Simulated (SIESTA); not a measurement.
Write the native input for SIESTA 5.4.2 that does the following.

- Task: relaxation of cell and atoms
- Functional: PBEsol
- Potentials or basis: PseudoDojo 0.4 standard (PBEsol files)
- Basis: DZP (energy shift 0.003 Ry; two zetas on semicore shells)
- Grid cutoff: 800 Ry
- Energy shift: 0.003 Ry
- k mesh: 8 × 8 × 8
- Occupations: fermi-dirac, width 0.05 eV
- Spin: no spin polarisation
- optimiser: Broyden
- force tolerance: 0.01 eV/Å

Mo2N:

```
CELL_PARAMETERS angstrom
1.44078 0.83184 5.00210
-1.44078 0.83184 5.00210
0.00000 -1.66367 5.00210
ATOMIC_POSITIONS crystal
Mo 0.75711 0.75711 0.75711
Mo 0.24289 0.24289 0.24289
N 0.00000 0.00000 0.00000
```

The cell comes from a database or a generator and needn't be the stable form of this composition.

The input as run:

Mo2N.fdf

```
SystemName                      Mo2N
SystemLabel                     Mo2N
NumberOfSpecies                 2
NumberOfAtoms                   3
%block ChemicalSpeciesLabel
  1  42 Mo
  2   7 N
%endblock ChemicalSpeciesLabel

LatticeConstant                 1.0 Ang
%block LatticeVectors
     1.4407811828     0.8318354037     5.0020960731
    -1.4407811828     0.8318354037     5.0020960731
     0.0000000000    -1.6636708075     5.0020960731
%endblock LatticeVectors
AtomicCoordinatesFormat         Fractional
%block AtomicCoordinatesAndAtomicSpecies
     0.7571085200     0.7571085200     0.7571085200  1  Mo
     0.2428914800     0.2428914800     0.2428914800  1  Mo
     0.0000000000     0.0000000000     0.0000000000  2  N
%endblock AtomicCoordinatesAndAtomicSpecies

%block kgrid.MonkhorstPack
    8   0   0  0.0
    0   8   0  0.0
    0   0   8  0.0
%endblock kgrid.MonkhorstPack
XC.Functional                   GGA
XC.Authors                      PBEsol
PAO.BasisSize                   DZP
PAO.EnergyShift                 0.003 Ry
Mesh.Cutoff                     800 Ry
OccupationFunction              FD
ElectronicTemperature           0.05 eV
MaxSCFIterations                120
SCF.MustConverge                false
SCF.Mixer.Method                Pulay
SCF.Mixer.Weight                0.25
SCF.Mixer.History               8
SCF.DM.Tolerance                5.0e-05
SCF.H.Tolerance                 1.0e-03 eV
WriteForces                     true
Charge.Mulliken                 end
MD.TypeOfRun                    Broyden
MD.Steps                        40
MD.MaxForceTol                  0.01 eV/Ang
MD.MaxDispl                     0.1 Ang
WriteCoorStep                   true
AtomCoorFormatOut               Fractional
MD.VariableCell                 true
MD.MaxStressTol                 0.1 GPa
%block PAO.Basis
  Mo 5
  n=4 0 2
    3.234 0.000
  n=5 0 2
    8.897 0.000
  n=4 1 2
    3.729 0.000
  n=5 1 1
    8.897
  n=4 2 2
    6.735 0.000
%endblock PAO.Basis
```

Potentials or basis: PseudoDojo 0.4 standard (PBEsol files), DZP (energy shift 0.003 Ry; two zetas on semicore shells).

Command:

```bash
$ siesta Mo2N.fdf > Mo2N.out 2>&1
```

Results of the run:

| Item | Value |
| --- | --- |
| Relaxed volume | 11.91 Å³/atom |
| Relaxed cell | a = 5.229 Å, b = 5.229 Å, c = 5.229 Å, α = 32.03°, β = 32.03°, γ = 32.03° |
| Space group after relaxing (to 0.05 Å) | R-3m (No. 166) |
| Energy gained by relaxing | 1.6 meV/atom |
| Ionic steps | 8 |
| Pressure after relaxing | 0.0 GPa |
| Band gap on the k mesh | none (metal or under the smearing width) |

Caveat: the basis of atomic orbitals isn't converged, which shifts pressures, moduli and gaps.

Run time: 41 min on 1 thread of Intel(R) Xeon(R) 6975P-C (Granite Rapids) (shared host), peak memory 1.6 GiB.
